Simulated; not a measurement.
# HfO2: random displacements, part 2 of 2

This session takes HfO2 and sets out to compute energies and forces of randomly disturbed cells.

DFT LDA, scalar-relativistic, plane waves, PAW. Earlier steps stand in the parts before.

### 9 At rms move = 0.124 Å

input.yaml

```yaml
crystal:
  lattice:
    - [4.7651244708, -0.1229135681, 0.1459573261]
    - [-0.1229135681, 4.6813231187, -0.1449877439]
    - [0.0971955242, -0.0965498625, 3.2943521892]
  atoms:
    - { symbol: Hf, position: [0.0167589214, 0.020401221, -0.004082682] }
    - { symbol: Hf, position: [0.4793341604, 0.4729576906, 0.4787860332] }
    - { symbol: O, position: [0.1965958708, 0.81424496, 0.5127504999] }
    - { symbol: O, position: [0.2994975956, 0.3112103586, 0.025351051] }
    - { symbol: O, position: [0.7082723504, 0.6741684858, 0.0192109375] }
    - { symbol: O, position: [0.7995411014, 0.2070172842, 0.4679841604] }
basis:
  ecutwfc: 420
kpoints:
  mp_grid: { grid: [6, 6, 8] }
hamiltonian:
  xc: lda
scf:
  occupations: { method: gaussian, width: 0.05 }
output:
  forces: true
  stress: true
  eigenvalues: true
```

Command:

```sh
$ dft run input.yaml --threads 2 --pin off --max-ram 5120MiB --backend cpu --events-out ev --progress --plain --runs-dir out
```

The log of the run, shortened:

```text
Warning: RAYON_NUM_THREADS=2 ignored (pool sized by the plan → 2); use --threads N
[...]
Pseudopotentials: kind: paw
Pseudopotential: Hf, paw, valence charge 26, recommended cutoff 420 eV (normal), Hf.paw
Pseudopotential: O, paw, valence charge 6, recommended cutoff 420 eV (normal), O.paw
Functional definition: SPW92
[...]
Crystal: 6 atoms, lattice volume = 73.308 Å³
Basis set: ecut = 420 eV, 1433 PW (Γ)
Bands: 46, of which v1, the nominal top of the filled ones, is band 38 counted from 1 (37 counted from 0)
Symmetry: 1 space group operations
Space group: P1 (ITA 1), of the structure as read, at distance tolerance 4.2e-5 Å
k-points: 148 of 288 (time reversal used)
[...]
SCF iter   1: F=—  HF=-33184.404768 eV  |F-HF|=—  |Δ(HF+E_count)|=         —  Δρ=1.90e-2  dr2=2.40e-1  ethr=1.77e-3  ⟨swp⟩=6.0  Hψ=23340  notcnv=0  defer=11
[...]
SCF iter   8: F=-33184.345059 eV  HF=-33184.345059 eV  |F-HF|=2.35e-8  |Δ(HF+E_count)|=   6.73e-8  Δρ=7.44e-6  dr2=4.44e-8  ethr=1.32e-10  ⟨swp⟩=7.8  Hψ=28259  notcnv=0
[...]
SCF converged after 8 iterations
Free energy (F): -33184.345059 eV
[...]
E sigma→0 (E₀):  -33184.345059 eV
Fermi energy:    14.645585 eV
[...]
--- Forces (eV/Å), atoms counted from 1 ---
  atom   1  Hf    -4.09142196    -4.19908713    -0.00422444
  atom   2  Hf     3.37201071     3.54152496     2.03432559
  atom   3  O      0.53781812     0.05103423    -1.35357394
  atom   4  O      0.49929562     0.71098447    -2.33482053
  atom   5  O     -0.50404018     0.34597680    -0.05100142
  atom   6  O      0.18629809    -0.45047266     1.70933057
[...]
--- Stress (GPa, compression-positive) ---
        8.238606      13.366115      -4.498536
       13.366115       8.053549      13.559444
       -4.498536      13.559443       0.552450
  P = ⅓ Tr σ = 5.6149 GPa (56.149 kbar)
--- Band table (eV; the first three rows and the last of 148) ---
[...]
```

Wall time 20 s (2 threads of Arm Neoverse V2, shared host); peak memory 0.57 GiB.

### 10 Point rms move = 0.441 Å

input.yaml

```yaml
crystal:
  lattice:
    - [4.81353299, 0.0, 0.0]
    - [0.0, 4.81353299, 0.0]
    - [0.0, 0.0, 3.20541541]
  atoms:
    - { symbol: Hf, position: [0.0554134877, 0.0032342284, 0.1023798575] }
    - { symbol: Hf, position: [0.5033923572, 0.5188432108, 0.468609216] }
    - { symbol: O, position: [0.1879138066, 0.7747579778, 0.4488681491] }
    - { symbol: O, position: [0.2437599323, 0.3559525574, -0.2183275405] }
    - { symbol: O, position: [0.6671948886, 0.6724273797, 0.1201408672] }
    - { symbol: O, position: [0.8423255276, 0.1747846459, 0.5783294507] }
basis:
  ecutwfc: 420
kpoints:
  mp_grid: { grid: [6, 6, 8] }
hamiltonian:
  xc: lda
scf:
  occupations: { method: gaussian, width: 0.05 }
output:
  forces: true
  stress: true
  eigenvalues: true
```

Command:

```sh
$ dft run input.yaml --threads 2 --pin off --max-ram 5120MiB --backend cpu --events-out ev --progress --plain --runs-dir out
```

The log of the run, shortened:

```text
[...]
SCF converged after 10 iterations
Free energy (F): -33176.122316 eV
[...]
E sigma→0 (E₀):  -33176.122316 eV
Fermi energy:    14.627822 eV
[...]
--- Forces (eV/Å), atoms counted from 1 ---
  atom   1  Hf    -6.44969903     8.44199710    -6.86704386
  atom   2  Hf    -2.27789184    -9.46264665    13.98567956
  atom   3  O      3.42399190    -4.10051853     6.69442503
  atom   4  O     -4.22814775    -6.26877678     8.13509764
  atom   5  O     12.17121826    11.82659818   -19.46067648
  atom   6  O     -2.63953848    -0.43667235    -2.48746712
[...]
--- Stress (GPa, compression-positive) ---
       49.033684      19.104953     -30.315030
       19.104954      42.455153     -56.100486
      -30.315031     -56.100485      57.630719
  P = ⅓ Tr σ = 49.7065 GPa (497.065 kbar)
--- Band table (eV; the first three rows and the last of 148) ---
[...]
```

Run time: 29 s. Hardware: 2 threads of Arm Neoverse V2, shared host; peak memory 0.57 GiB.

### 11 Point rms move = 0.443 Å

input.yaml

```yaml
crystal:
  lattice:
    - [4.8511821329, 0.0269898193, 0.0071223921]
    - [0.0269898193, 4.8463536732, 0.0926075744]
    - [0.0047429249, 0.0616689958, 3.2007752157]
  atoms:
    - { symbol: Hf, position: [-0.0047222479, -0.0449964389, 0.020742649] }
    - { symbol: Hf, position: [0.5309266542, 0.5146681099, 0.5317246287] }
    - { symbol: O, position: [0.2395908196, 0.7778211089, 0.2640526471] }
    - { symbol: O, position: [0.2269624794, 0.3644006284, 0.1069352571] }
    - { symbol: O, position: [0.7155065109, 0.6678228003, 0.0817008461] }
    - { symbol: O, position: [0.7917357838, 0.2202837914, 0.494843972] }
basis:
  ecutwfc: 420
kpoints:
  mp_grid: { grid: [6, 6, 8] }
hamiltonian:
  xc: lda
scf:
  occupations: { method: gaussian, width: 0.05 }
output:
  forces: true
  stress: true
  eigenvalues: true
```

Command:

```sh
$ dft run input.yaml --threads 2 --pin off --max-ram 5120MiB --backend cpu --events-out ev --progress --plain --runs-dir out
```

The log of the run, shortened:

```text
[...]
SCF converged after 9 iterations
Free energy (F): -33179.685772 eV
[...]
E sigma→0 (E₀):  -33179.685772 eV
Fermi energy:    14.193003 eV
[...]
--- Forces (eV/Å), atoms counted from 1 ---
  atom   1  Hf    -6.95903776    10.93574716    -4.89625868
  atom   2  Hf    -4.63734879    -3.79775021     3.30667022
  atom   3  O      6.86556024    -1.94646461     7.34640361
  atom   4  O      2.29697659    -3.17110464    -1.65869883
  atom   5  O      1.44567776     1.76473100    -3.87917618
  atom   6  O      0.98804295    -3.78512573    -0.21906762
[...]
--- Stress (GPa, compression-positive) ---
       25.823170     -14.559113       7.418393
      -14.559115      20.263946     -18.102693
        7.418392     -18.102691      12.764052
  P = ⅓ Tr σ = 19.6171 GPa (196.171 kbar)
--- Band table (eV; the first three rows and the last of 148) ---
[...]
```

Wall time 25 s (2 threads of Arm Neoverse V2, shared host); peak memory 0.57 GiB.

### 12 All points together

Collected from the runs (energy zero: the undisturbed cell):

| rms move (Å) | ΔE (meV/atom) | largest force (eV/Å) | shortest distance (Å) | pressure (GPa) | gap on the mesh (eV) |
| --- | --- | --- | --- | --- | --- |
| 0.000 | 0.0 | 0.04 | 2.08 | -3.9 | 3.82 |
| 0.045 | 12.7 | 0.96 | 2.02 | -3.2 | 3.85 |
| 0.124 | 251.8 | 5.86 | 1.87 | 5.6 | 3.31 |
| 0.184 | 385.9 | 5.90 | 1.82 | 20.3 | 3.02 |
| 0.187 | 952.3 | 25.85 | 1.53 | 54.1 | 3.07 |
| 0.291 | 2703.5 | 65.09 | 1.35 | 84.0 | 1.70 |
| 0.441 | 1622.3 | 25.82 | 1.55 | 49.7 | 2.00 |
| 0.443 | 1028.4 | 13.86 | 1.64 | 19.6 | 1.44 |
| 0.544 | 4581.2 | 57.50 | 1.38 | 116.5 | 0.06 |

### 13 Results

What follows sums up all 2 parts.

| quantity | value |
| --- | --- |
| costliest cell | 4581.2 meV/atom at an rms move of 0.544 Å |

In words: The cost runs from 12.7 to 4581.2 meV/atom. Energy over the square of the rms move lies between 5.2 and 31.9 eV/Å² per atom; a harmonic solid under isotropic random moves would keep it roughly constant, while strain and close contacts change it. The gap on the mesh stays between 0.06 and 3.85 eV. Spin-orbit coupling is left out, which matters for the bands of Hf. Where forces pass 15 eV/Å atoms stand far too close, the PAW spheres overlap strongly and those numbers are rough.
